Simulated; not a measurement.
# WS2: symmetry broken, then relaxed, part 2 of 3

This session takes WS2 and sets out to relax the cell and break the symmetry and see whether a relaxation comes back.

DFT LDA, scalar-relativistic, plane waves, PAW.

## 4. Full relaxation

The COD entry's cell or inner coordinates are ideal or old and differ from later refinements, so a difference from it is no clean test against experiment.

input.yaml

```yaml
crystal:
  lattice:
    - [3.1268625373, 0.0, 0.0]
    - [-1.5634312687, 2.7079423915, 0.0]
    - [0.0, 0.0, 12.1650102273]
  atoms:
    - { symbol: W, position: [0.3333333333, 0.6666666667, 0.25] }
    - { symbol: W, position: [0.6666666667, 0.3333333333, 0.75] }
    - { symbol: S, position: [0.3333333333, 0.6666666667, 0.6215636344] }
    - { symbol: S, position: [0.6666666667, 0.3333333333, 0.1215636344] }
    - { symbol: S, position: [0.3333333333, 0.6666666667, 0.8784363656] }
    - { symbol: S, position: [0.6666666667, 0.3333333333, 0.3784363656] }
basis:
  ecutwfc: 420
kpoints:
  mp_grid: { grid: [12, 12, 4] }
hamiltonian:
  xc: lda
scf:
  occupations: { method: gaussian, width: 0.02 }
output:
  forces: true
  stress: true
  eigenvalues: true
relax:
  adjacent_minimum: "off"
  f_tol: 0.005
  max_steps: 80
  cell: { stress_tol: 0.05 }
```

Started as:

```
$ dft run input.yaml --threads 1 --pin off --max-ram 2560MiB --backend cpu --events-out ev --progress --plain --runs-dir out
```

Standard output:

```text
Warning: RAYON_NUM_THREADS=1 ignored (pool sized by the plan → 1); use --threads N
[... 7 set-up lines as earlier in the session ...]
Crystal: 6 atoms, lattice volume = 103.006 Å³
Basis set: ecut = 420 eV, 2009 PW (Γ)
Bands: 32, of which v1, the nominal top of the filled ones, is band 26 counted from 1 (25 counted from 0)
[... 1 set-up line as earlier in the session ...]
Space group: P63/mmc (ITA 194), of the structure as read, at distance tolerance 4.7e-5 Å
k-points: 57 of 576
[... 10 set-up lines as earlier in the session ...]
SCF iter   1: F=—  HF=-23743.405498 eV  |F-HF|=—  |Δ(HF+E_count)|=         —  Δρ=9.93e-3  dr2=1.50e-1  ethr=1.77e-3  ⟨swp⟩=6.6  Hψ=8641  notcnv=0
preconditioner: auto → Resta (q_TF=auto, 2.435 Å⁻¹)  ε∞=7.7  [insulator: Δε(μ)=0.846 eV  Ē_g=8.465 eV  σ=0.020 eV  W_gap=1.00  n_scr=26 (ndim 8)  ℏωp=22.0 eV  f_vac=0.013  D(μ)=0.00/eV (n_scr^D=0)  ε∞_Penn≈7.7]
SCF iter   2: F=—  HF=-23743.381811 eV  |F-HF|=—  |Δ(HF+E_count)|=   2.37e-2  Δρ=4.04e-3  dr2=7.71e-3  ethr=2.88e-4  ⟨swp⟩=2.6  Hψ=2777  notcnv=0  defer=82
SCF iter   3: F=—  HF=-23743.381338 eV  |F-HF|=—  |Δ(HF+E_count)|=   4.73e-4  Δρ=2.24e-3  dr2=2.62e-3  ethr=1.48e-5  ⟨swp⟩=2.1  Hψ=2229  notcnv=0  defer=82
SCF iter   4: F=—  HF=-23743.381174 eV  |F-HF|=—  |Δ(HF+E_count)|=   1.65e-4  Δρ=3.46e-4  dr2=1.69e-4  ethr=5.04e-6  ⟨swp⟩=1.9  Hψ=2361  notcnv=0  defer=82
SCF iter   5: F=—  HF=-23743.381159 eV  |F-HF|=—  |Δ(HF+E_count)|=   1.49e-5  Δρ=5.76e-5  dr2=6.77e-6  ethr=3.25e-7  ⟨swp⟩=2.1  Hψ=2348  notcnv=0  defer=82
SCF iter   6: F=—  HF=-23743.381159 eV  |F-HF|=—  |Δ(HF+E_count)|=   2.66e-7  Δρ=1.32e-5  dr2=2.44e-7  ethr=1.30e-8  ⟨swp⟩=2.0  Hψ=2591  notcnv=0  defer=82
SCF iter   7: F=-23743.381159 eV  HF=-23743.381159 eV  |F-HF|=7.68e-10  |Δ(HF+E_count)|=   3.72e-8  Δρ=2.27e-6  dr2=5.96e-9  ethr=1.92e-10  ⟨swp⟩=9.8  Hψ=8408  notcnv=0
SCF 1 converged in 7 iterations: F = -23743.381159 eV  dr2 = 5.96e-9
relax step   1: F+E_penalty+E_count = -23743.38115895 eV  Δ(F+E_penalty+E_count) = +0.000e0 eV  max|allowed force component| = 7.879e-3 eV/Å  Δτ_max = 0.0000 Å  P = -0.060 GPa  Ω = 103.006 Å³  (7 SCF iters, dr2 threshold 1.00e-7 eV, accepted)
Crystal: 6 atoms, lattice volume = 102.931 Å³
[... 2 set-up lines as earlier in the session ...]
iter 1 solved again at ethr=1.19e-8 eV; its pass at ethr=3.10e-3 eV (dr2=6.21e-6 eV) is discarded
SCF iter   1: F=—  HF=-23743.381184 eV  |F-HF|=—  |Δ(HF+E_count)|=         —  Δρ=7.04e-5  dr2=6.58e-6  ethr=1.19e-8  ⟨swp⟩=3.1  Hψ=9990  notcnv=0
preconditioner: auto → Resta (q_TF=auto, 2.435 Å⁻¹)  ε∞=7.6  [insulator: Δε(μ)=0.841 eV  Ē_g=8.543 eV  σ=0.020 eV  W_gap=1.00  n_scr=26 (ndim 8)  ℏωp=22.0 eV  f_vac=0.007  D(μ)=0.00/eV (n_scr^D=0)  ε∞_Penn≈7.6]
SCF iter   2: F=—  HF=-23743.381182 eV  |F-HF|=—  |Δ(HF+E_count)|=   1.35e-6  Δρ=3.86e-5  dr2=1.66e-6  ethr=1.19e-8  ⟨swp⟩=2.0  Hψ=2529  notcnv=0
SCF iter   3: F=—  HF=-23743.381182 eV  |F-HF|=—  |Δ(HF+E_count)|=   4.45e-7  Δρ=1.02e-5  dr2=2.94e-7  ethr=3.20e-9  ⟨swp⟩=2.0  Hψ=2770  notcnv=0
SCF iter   4: F=-23743.381182 eV  HF=-23743.381182 eV  |F-HF|=1.53e-9  |Δ(HF+E_count)|=   4.17e-8  Δρ=3.94e-6  dr2=2.09e-8  ethr=5.06e-11  ⟨swp⟩=4.0  Hψ=7458  notcnv=0
SCF 2 converged in 4 iterations: F = -23743.381182 eV  dr2 = 2.09e-8
relax step   2: F+E_penalty+E_count = -23743.38118189 eV  Δ(F+E_penalty+E_count) = -2.294e-5 eV  max|allowed force component| = 2.667e-3 eV/Å  Δτ_max = 0.0006 Å  P = +0.012 GPa  Ω = 102.931 Å³  energy of the carried Pulay correction = +1.239e-5 eV  (4 SCF iters, dr2 threshold 2.63e-8 eV, accepted)
[... 1 set-up line as earlier in the session ...]
iter 1 solved again at ethr=2.48e-7 eV; its pass at ethr=3.10e-3 eV (dr2=1.29e-4 eV) is discarded
SCF iter   1: F=—  HF=-23743.381173 eV  |F-HF|=—  |Δ(HF+E_count)|=         —  Δρ=4.11e-6  dr2=2.01e-8  ethr=2.48e-7  ⟨swp⟩=3.1  Hψ=13437  notcnv=0
eigensolver tolerance schedule: the retry pair's looser diagonalisation over-reported the residual by 6407.09 of it (diagonalisation noise at 1.05 of the residual, at the tolerance the schedule requests for it); recorded, not acted on — ethr = c·dr2/N_el stays at c = 1.0e-1
SCF iter   2: F=—  HF=-23743.381171 eV  |F-HF|=—  |Δ(HF+E_count)|=   1.13e-6  Δρ=2.58e-6  dr2=1.13e-8  ethr=3.86e-11  ⟨swp⟩=3.6  Hψ=4514  notcnv=0
SCF iter   3: F=—  HF=-23743.381171 eV  |F-HF|=—  |Δ(HF+E_count)|=  5.09e-11  Δρ=1.27e-6  dr2=2.65e-9  ethr=2.17e-11  ⟨swp⟩=1.0  Hψ=1825  notcnv=0
SCF iter   4: F=—  HF=-23743.381171 eV  |F-HF|=—  |Δ(HF+E_count)|=  2.07e-10  Δρ=3.68e-7  dr2=2.16e-10  ethr=5.10e-12  ⟨swp⟩=2.0  Hψ=2587  notcnv=0
SCF iter   5: F=-23743.381171 eV  HF=-23743.381171 eV  |F-HF|=1.46e-11  |Δ(HF+E_count)|=  2.91e-11  Δρ=1.04e-7  dr2=8.07e-12  ethr=1.00e-12  ⟨swp⟩=5.5  Hψ=7215  notcnv=0
SCF 3 converged in 5 iterations: F = -23743.381171 eV  dr2 = 8.07e-12
relax step   3: F+E_penalty+E_count = -23743.38117147 eV  Δ(F+E_penalty+E_count) = +1.042e-5 eV  max|allowed force component| = 2.658e-3 eV/Å  Δτ_max = 0.0000 Å  P = +0.012 GPa  Ω = 102.931 Å³  stress off target by 3.16e-2 GPa  SCF on the basis re-selected at this cell (its energy is not comparable with the rows above)  (5 SCF iters)
basis re-selected at this cell: Δ(F+E_penalty+E_count) = +1.042e-5 eV, ΔP = -0.000 GPa vs the last step (what re-selecting the basis moved, of the pressure what is left beyond the Pulay correction that the steps carried, after the strain that the cell walked since its last selection, with what the two solves' SCF thresholds leave and, on support functions, any second-order correction that the steps lacked; it is no measure of the basis error at this ecutwfc). This SCF's stress stands 3.16e-2 GPa from its target on what of the cell is left free (relax.cell.stress_tol is 5.00e-2 GPa) and its largest allowed force component is 2.66e-3 eV/Å (relax.f_tol is 5.00e-3 eV/Å): within both
SCF converged after 5 iterations
Free energy (F): -23743.381171 eV
Harris-Foulkes:  -23743.381171 eV  (|F-HF|=1.46e-11)
Internal energy: -23743.381171 eV  (E = F + TS)
E sigma→0 (E₀):  -23743.381171 eV
Fermi energy:    12.483046 eV
--- Per-component energies (eV) ---
  E_band       = -358.457089
  E_kinetic    = 1340.397218
  E_local      = -3425.192301  (includes V_loc(G=0)·N_el)
  E_nonlocal   = 130.613010
  E_hartree    = 1356.808335
  E_xc         = -919.684180
  E_vxc        = -834.691591  (∫ρ·V_xc dr)
  E_paw        = -18894.946551  (= ΣΔE_a)
  E_vpaw       = -283.199953  (= ΣTr[D̂ρ^β])
  E_aug_tail   = -0.000132  (compensation charges beyond the density's cutoff)
  E_ewald      = -3332.555667
  E_core_change = 1.179096  (= ΣΔE_core)
  E_smearing   = -0.000000  (= −TS)
  E_closure    = 0.000000  (closes the sum)
  Σ components = -23743.381171   (vs F -23743.381171, Δ=0.00e0)
--- Forces (eV/Å), atoms counted from 1 ---
  atom   1  W     -0.00000000     0.00000000     0.00000000
  atom   2  W      0.00000000    -0.00000000     0.00000000
  atom   3  S      0.00000000     0.00000000    -0.00265819
  atom   4  S      0.00000000    -0.00000000    -0.00265819
  atom   5  S      0.00000000     0.00000000     0.00265819
  atom   6  S      0.00000000    -0.00000000     0.00265819
  max |Σ_I F_I| component: 2.08e-17 eV/Å
--- Stress (GPa, compression-positive) ---
        0.002773      -0.000000       0.000000
       -0.000000       0.002773       0.000000
        0.000000       0.000000       0.031590
  P = ⅓ Tr σ = 0.0124 GPa (0.124 kbar)
--- Band table (eV; the first three rows and the last of 57) ---
  k-point 0: bands = ["-62.4581", "-62.4581", "-26.7847", "-26.7846", "-26.5659", "-26.5659", "-26.5659", "-26.5659", "-3.7423", "-3.4734", "-2.1420", "-1.6225", "4.1695", "5.3583", "8.0014", "8.4677", "8.4677", "8.4827", "8.4827", "9.7520", "9.7520", "9.8125", "9.8125", "10.6158", "10.6571", "12.0630", "14.3704", "14.3704", "14.3802", "14.3802", "14.4482", "14.4482"]
  k-point 1: bands = ["-62.4581", "-62.4581", "-26.7847", "-26.7846", "-26.5659", "-26.5659", "-26.5659", "-26.5659", "-3.7102", "-3.5227", "-2.0588", "-1.6944", "4.3093", "5.1271", "8.3194", "8.4699", "8.4699", "8.4805", "8.4805", "9.7608", "9.7608", "9.8036", "9.8036", "9.8555", "11.2789", "11.9828", "14.3669", "14.3669", "14.3673", "14.3673", "14.4914", "14.4914"]
  k-point 2: bands = ["-62.4581", "-62.4581", "-26.7847", "-26.7847", "-26.5659", "-26.5659", "-26.5659", "-26.5659", "-3.6246", "-3.6246", "-1.8713", "-1.8713", "4.6786", "4.6786", "8.4751", "8.4751", "8.4751", "8.4751", "9.0327", "9.0327", "9.7822", "9.7822", "9.7822", "9.7822", "11.7291", "11.7291", "14.3620", "14.3620", "14.3620", "14.3620", "14.5706", "14.5706"]
  k-point 56: bands = ["-62.4333", "-62.4333", "-26.8704", "-26.8704", "-26.8299", "-26.8299", "-26.6980", "-26.6980", "-0.9120", "-0.9120", "-0.8794", "-0.8794", "5.3246", "5.3246", "5.7858", "5.7858", "6.7154", "6.7154", "7.1928", "7.1928", "8.2394", "8.2394", "8.8960", "8.8960", "11.3120", "11.3120", "13.3306", "13.3306", "14.5038", "14.5038", "15.4992", "15.4992"]
--- Relaxed structure (2 steps of the walk, 2 accepted, 1 SCFs on fresh bases) ---
  F+E_penalty+E_count = -23743.38117147 eV   max|allowed force component| = 2.658e-3 eV/Å   (the final SCF, on the basis selected at the relaxed cell)
  cell:  # Å, volume = 102.9307 Å³
    - [3.1268885865857383, 2.8867801186914277e-11, 0.0]
    - [-1.5634442933178694, 2.707964950772433, 0.0]
    - [0.0, 0.0, 12.155971771432895]
  atoms:
    - { symbol: W, position: [0.3333333333333333, 0.6666666666666667, 0.25] }
    - { symbol: W, position: [0.6666666666666666, 0.33333333333333337, 0.75] }
    - { symbol: S, position: [0.3333333333333333, 0.6666666666666667, 0.6215153248497044] }
    - { symbol: S, position: [0.6666666666666666, 0.33333333333333337, 0.12151532484970443] }
    - { symbol: S, position: [0.3333333333333333, 0.6666666666666667, 0.8784846751502956] }
    - { symbol: S, position: [0.6666666666666666, 0.33333333333333337, 0.37848467515029555] }
```

It took 35 s on 1 thread of Intel Xeon Platinum 8259CL at 2.50GHz (Skylake/Cascade Lake), shared host; peak memory 0.51 GiB.

Relaxation path:

| step | E - E(step 1) (eV/cell) | largest force component (eV/Å) | pressure (GPa) | volume (Å³) |
| --- | --- | --- | --- | --- |
| 1 | 0.0000 | 0.0079 | -0.06 | 103.01 |
| 2 | 0.0000 | 0.0027 | 0.01 | 102.93 |
| 3 | 0.0000 | 0.0027 | 0.01 | 102.93 |

Step 1 is the start. Step 3 repeats the geometry before it on a plane-wave basis chosen anew for that cell, so its energy need not be comparable with the rows above.

|  | before | after | change |
| --- | --- | --- | --- |
| a (Å) | 3.127 | 3.127 | 0.0 % |
| b (Å) | 3.127 | 3.127 | 0.0 % |
| c (Å) | 12.165 | 12.156 | -0.1 % |
| volume (Å³/atom) | 17.17 | 17.16 | -0.1 % |
| shortest distance (Å) | 2.388 | 2.387 | 0.0 % |
| space group (0.01 Å) | P6_3/mmc | P6_3/mmc | same |

Forces and stress were held to the start's 24 operations: a distortion of lower symmetry was not tested.

## 5. The undisturbed cell

input.yaml

```yaml
crystal:
  lattice:
    - [3.1268885866, 0.0, 0.0]
    - [-1.5634442933, 2.7079649508, 0.0]
    - [0.0, 0.0, 12.1559717714]
  atoms:
    - { symbol: W, position: [0.3333333333, 0.6666666667, 0.25] }
    - { symbol: W, position: [0.6666666667, 0.3333333333, 0.75] }
    - { symbol: S, position: [0.3333333333, 0.6666666667, 0.6215153248] }
    - { symbol: S, position: [0.6666666667, 0.3333333333, 0.1215153248] }
    - { symbol: S, position: [0.3333333333, 0.6666666667, 0.8784846752] }
    - { symbol: S, position: [0.6666666667, 0.3333333333, 0.3784846752] }
basis:
  ecutwfc: 420
kpoints:
  mp_grid: { grid: [12, 12, 2] }
hamiltonian:
  xc: lda
scf:
  occupations: { method: gaussian, width: 0.05 }
output:
  forces: true
  stress: true
  eigenvalues: true
  write_density: true
  write_potential: true
  elf: true
  volumetric_format: npy
```

Started as:

```
$ dft run input.yaml --threads 1 --pin off --max-ram 2560MiB --backend cpu --events-out ev --progress --plain --runs-dir out
```

Standard output:

```text
Warning: RAYON_NUM_THREADS=1 ignored (pool sized by the plan → 1); use --threads N
[... 7 set-up lines as earlier in the session ...]
Crystal: 6 atoms, lattice volume = 102.931 Å³
Basis set: ecut = 420 eV, 2009 PW (Γ)
Bands: 32, of which v1, the nominal top of the filled ones, is band 26 counted from 1 (25 counted from 0)
[... 2 set-up lines as earlier in the session ...]
k-points: 38 of 288
[... 10 set-up lines as earlier in the session ...]
SCF iter   1: F=—  HF=-23743.405061 eV  |F-HF|=—  |Δ(HF+E_count)|=         —  Δρ=9.92e-3  dr2=1.48e-1  ethr=1.77e-3  ⟨swp⟩=6.2  Hψ=5668  notcnv=0
preconditioner: auto → Resta (q_TF=auto, 2.435 Å⁻¹)  ε∞=7.7  [insulator: Δε(μ)=0.842 eV  Ē_g=8.468 eV  σ=0.050 eV  W_gap=1.00  n_scr=26 (ndim 8)  ℏωp=22.0 eV  f_vac=0.012  D(μ)=0.00/eV (n_scr^D=0)  ε∞_Penn≈7.7]
SCF iter   2: F=—  HF=-23743.381549 eV  |F-HF|=—  |Δ(HF+E_count)|=   2.35e-2  Δρ=4.04e-3  dr2=7.70e-3  ethr=2.86e-4  ⟨swp⟩=2.5  Hψ=1836  notcnv=0  defer=56
SCF iter   3: F=—  HF=-23743.381080 eV  |F-HF|=—  |Δ(HF+E_count)|=   4.70e-4  Δρ=2.24e-3  dr2=2.62e-3  ethr=1.48e-5  ⟨swp⟩=2.1  Hψ=1498  notcnv=0  defer=56
SCF iter   4: F=—  HF=-23743.380908 eV  |F-HF|=—  |Δ(HF+E_count)|=   1.71e-4  Δρ=2.07e-4  dr2=1.23e-4  ethr=5.03e-6  ⟨swp⟩=2.3  Hψ=1712  notcnv=0  defer=56
SCF iter   5: F=—  HF=-23743.380902 eV  |F-HF|=—  |Δ(HF+E_count)|=   6.12e-6  Δρ=5.87e-5  dr2=5.69e-6  ethr=2.36e-7  ⟨swp⟩=2.0  Hψ=1564  notcnv=0  defer=56
SCF iter   6: F=—  HF=-23743.380898 eV  |F-HF|=—  |Δ(HF+E_count)|=   4.68e-6  Δρ=1.36e-5  dr2=2.33e-7  ethr=1.09e-8  ⟨swp⟩=2.0  Hψ=1714  notcnv=0  defer=56
SCF iter   7: F=-23743.380898 eV  HF=-23743.380898 eV  |F-HF|=7.97e-10  |Δ(HF+E_count)|=   3.80e-8  Δρ=2.17e-6  dr2=5.43e-9  ethr=1.92e-10  ⟨swp⟩=13.7  Hψ=9260  notcnv=0
SCF 1 converged in 7 iterations: F = -23743.380898 eV  dr2 = 5.43e-9
SCF converged after 7 iterations
Free energy (F): -23743.380898 eV
Harris-Foulkes:  -23743.380898 eV  (|F-HF|=7.97e-10)
Internal energy: -23743.380898 eV  (E = F + TS)
E sigma→0 (E₀):  -23743.380898 eV
Fermi energy:    12.480850 eV
--- Per-component energies (eV) ---
  E_band       = -358.456117
  E_kinetic    = 1340.400374
  E_local      = -3425.197406  (includes V_loc(G=0)·N_el)
  E_nonlocal   = 130.612919
  E_hartree    = 1356.811608
  E_xc         = -919.684881
  E_vxc        = -834.692474  (∫ρ·V_xc dr)
  E_paw        = -18894.946807  (= ΣΔE_a)
  E_vpaw       = -283.200182  (= ΣTr[D̂ρ^β])
  E_aug_tail   = -0.000132  (compensation charges beyond the density's cutoff)
  E_ewald      = -3332.555668
  E_core_change = 1.179096  (= ΣΔE_core)
  E_smearing   = -0.000000  (= −TS)
  E_closure    = 0.000000  (closes the sum)
  Σ components = -23743.380898   (vs F -23743.380898, Δ=0.00e0)
--- Forces (eV/Å), atoms counted from 1 ---
  atom   1  W      0.00000000     0.00000000     0.00000000
  atom   2  W      0.00000000    -0.00000000     0.00000000
  atom   3  S     -0.00000000     0.00000000    -0.00241282
  atom   4  S     -0.00000000    -0.00000000    -0.00241282
  atom   5  S     -0.00000000     0.00000000     0.00241282
  atom   6  S     -0.00000000    -0.00000000     0.00241282
  max |Σ_I F_I| component: 9.25e-18 eV/Å
--- Stress (GPa, compression-positive) ---
        0.002709      -0.000000       0.000000
        0.000000       0.002709       0.000000
        0.000000       0.000000       0.038228
  P = ⅓ Tr σ = 0.0145 GPa (0.145 kbar)
--- Band table (eV; the first three rows and the last of 38) ---
  k-point 0: bands = ["-62.4581", "-62.4581", "-26.7847", "-26.7846", "-26.5659", "-26.5659", "-26.5659", "-26.5659", "-3.7423", "-3.4734", "-2.1419", "-1.6225", "4.1695", "5.3583", "8.0015", "8.4677", "8.4677", "8.4827", "8.4827", "9.7520", "9.7520", "9.8125", "9.8125", "10.6159", "10.6571", "12.0630", "14.3704", "14.3704", "14.3802", "14.3802", "14.4483", "14.4483"]
  k-point 1: bands = ["-62.4581", "-62.4581", "-26.7847", "-26.7847", "-26.5659", "-26.5659", "-26.5659", "-26.5659", "-3.6245", "-3.6245", "-1.8712", "-1.8712", "4.6787", "4.6787", "8.4751", "8.4751", "8.4751", "8.4751", "9.0327", "9.0327", "9.7822", "9.7822", "9.7822", "9.7822", "11.7291", "11.7291", "14.3621", "14.3621", "14.3621", "14.3621", "14.5707", "14.5707"]
  k-point 2: bands = ["-62.4567", "-62.4567", "-26.7796", "-26.7795", "-26.5941", "-26.5941", "-26.5724", "-26.5724", "-3.6181", "-3.3490", "-2.0888", "-1.5850", "4.3164", "5.5045", "7.8218", "8.1535", "8.1795", "8.5876", "8.6096", "9.2850", "9.5559", "9.6221", "9.8206", "10.6815", "10.7842", "11.8207", "14.2561", "14.2651", "14.3164", "14.3202", "14.3898", "14.5679"]
  k-point 37: bands = ["-62.4334", "-62.4334", "-26.8705", "-26.8705", "-26.8300", "-26.8300", "-26.6980", "-26.6980", "-0.9119", "-0.9119", "-0.8794", "-0.8794", "5.3246", "5.3246", "5.7859", "5.7859", "6.7154", "6.7154", "7.1928", "7.1928", "8.2395", "8.2395", "8.8961", "8.8961", "11.3119", "11.3119", "13.3306", "13.3306", "14.5038", "14.5038", "15.4992", "15.4992"]
```

Wall time 15 s (1 thread of Intel Xeon Platinum 8259CL at 2.50GHz (Skylake/Cascade Lake), shared host); peak memory 0.45 GiB.

Density in a lattice plane of the grid's cell (edges 3.13 and 12.16 Å, at 0.333 of the third edge), which holds W and S.

Values in e/Å³, 12 rows by 6 columns:
```
0.29 0.42 0.30 0.13 0.08 0.13
0.45 0.50 0.46 0.48 0.67 0.48
0.56 0.27 0.63 4.46 4.22 4.34
0.45 0.50 0.46 0.48 0.68 0.48
0.29 0.42 0.30 0.13 0.08 0.13
0.05 0.05 0.05 0.08 0.10 0.08
0.29 0.11 0.30 0.98 1.13 0.97
0.45 0.26 0.46 1.02 1.06 1.00
0.56 1.08 0.63 0.30 0.26 0.30
0.45 0.26 0.46 1.03 1.09 1.01
0.29 0.11 0.30 0.99 1.18 0.98
0.05 0.05 0.05 0.08 0.10 0.08
```
Columns run along the first of these edges and rows up along the second, over one cell in 6 and 12 even steps from the bottom left corner. Atoms in the plane (fractional): W at (0.67, 0.75), S at (0.67, 0.12), S at (0.67, 0.38).

ELF in the same plane.

Values, 12 rows by 6 columns:
```
0.66 0.77 0.64 0.22 0.08 0.21
0.57 0.68 0.56 0.25 0.28 0.25
0.23 0.32 0.26 0.71 0.07 0.68
0.57 0.68 0.56 0.25 0.29 0.25
0.65 0.77 0.63 0.22 0.08 0.21
0.05 0.07 0.06 0.19 0.37 0.19
0.65 0.11 0.64 0.87 0.75 0.86
0.57 0.17 0.56 0.79 0.54 0.79
0.23 0.41 0.26 0.19 0.19 0.20
0.57 0.17 0.56 0.80 0.55 0.79
0.66 0.11 0.64 0.87 0.80 0.87
0.04 0.06 0.05 0.15 0.35 0.15
```
Columns run along the first of these edges and rows up along the second, over one cell in 6 and 12 even steps from the bottom left corner. Atoms in the plane (fractional): W at (0.67, 0.75), S at (0.67, 0.12), S at (0.67, 0.38).

Both are smooth fields of the valence electrons: close to the nuclei they are not physical.

The highest ELF values outside the cores: 0.96 beside S, off the lines to its neighbours, 0.9 Å from S; 0.87 on the S–W line, 0.8 Å from S; 0.53 between the atoms, 1.8 Å from W.

The reference gives a free energy of -23743.3809 eV, pressure 0.01 GPa, largest force 0.002 eV/Å and gap on the mesh 0.84 eV.

## 6. The disturbance

All atoms moved at random, sigma 0.15 Å a component. Displacements in the unstrained cell, with the mean shift removed:

| atom | ux (Å) | uy (Å) | uz (Å) |
| --- | --- | --- | --- |
| W1 | -0.196 | -0.126 | 0.045 |
| W2 | 0.084 | 0.277 | -0.084 |
| S3 | -0.215 | -0.123 | -0.208 |
| S4 | 0.257 | 0.133 | 0.154 |
| S5 | 0.145 | -0.057 | 0.228 |
| S6 | -0.075 | -0.105 | -0.135 |

## 7. The disturbed cell, one point

input.yaml

```yaml
crystal:
  lattice:
    - [3.1268885866, 0.0, 0.0]
    - [-1.5634442933, 2.7079649508, 0.0]
    - [0.0, 0.0, 12.1559717714]
  atoms:
    - { symbol: W, position: [0.2475168208, 0.6202599525, 0.253684411] }
    - { symbol: W, position: [0.7447682945, 0.4357812664, 0.7430841821] }
    - { symbol: S, position: [0.2419490364, 0.621345531, 0.6044246257] }
    - { symbol: S, position: [0.7734900331, 0.3825714916, 0.134224902] }
    - { symbol: S, position: [0.3690886821, 0.6455873483, 0.8972320151] }
    - { symbol: S, position: [0.6231871332, 0.2944544103, 0.367349864] }
basis:
  ecutwfc: 420
kpoints:
  mp_grid: { grid: [12, 12, 2] }
hamiltonian:
  xc: lda
scf:
  occupations: { method: gaussian, width: 0.05 }
output:
  forces: true
  stress: true
  eigenvalues: true
```

Started as:

```
$ dft run input.yaml --threads 1 --pin off --max-ram 2560MiB --backend cpu --events-out ev --progress --plain --runs-dir out
```

Standard output (excerpt; [...] marks lines left out):

```text
Warning: RAYON_NUM_THREADS=1 ignored (pool sized by the plan → 1); use --threads N
[...]
[... 4 set-up lines as earlier in the session ...]
[...]
Crystal: 6 atoms, lattice volume = 102.931 Å³
Basis set: ecut = 420 eV, 2009 PW (Γ)
[...]
  atom   3  S      2.75513122     2.47442775    -0.40664452
  atom   4  S     -8.11673547    -4.55923818    -9.30949204
  atom   5  S     -0.68025232     1.42348452    -3.00540350
  atom   6  S     -1.42235429    -0.08575575     4.28161813
[...]
--- Stress (GPa, compression-positive) ---
       13.349239       7.668501       5.969365
        7.668501       5.273761       7.575854
        5.969365       7.575853      22.104183
  P = ⅓ Tr σ = 13.5757 GPa (135.757 kbar)
--- Band table (eV; the first three rows and the last of 148) ---
[...]
```

Run time: 50 s. Hardware: 1 thread of Intel Xeon Platinum 8259CL at 2.50GHz (Skylake/Cascade Lake), shared host; peak memory 0.63 GiB.

(Continued in part 3 of 3.)
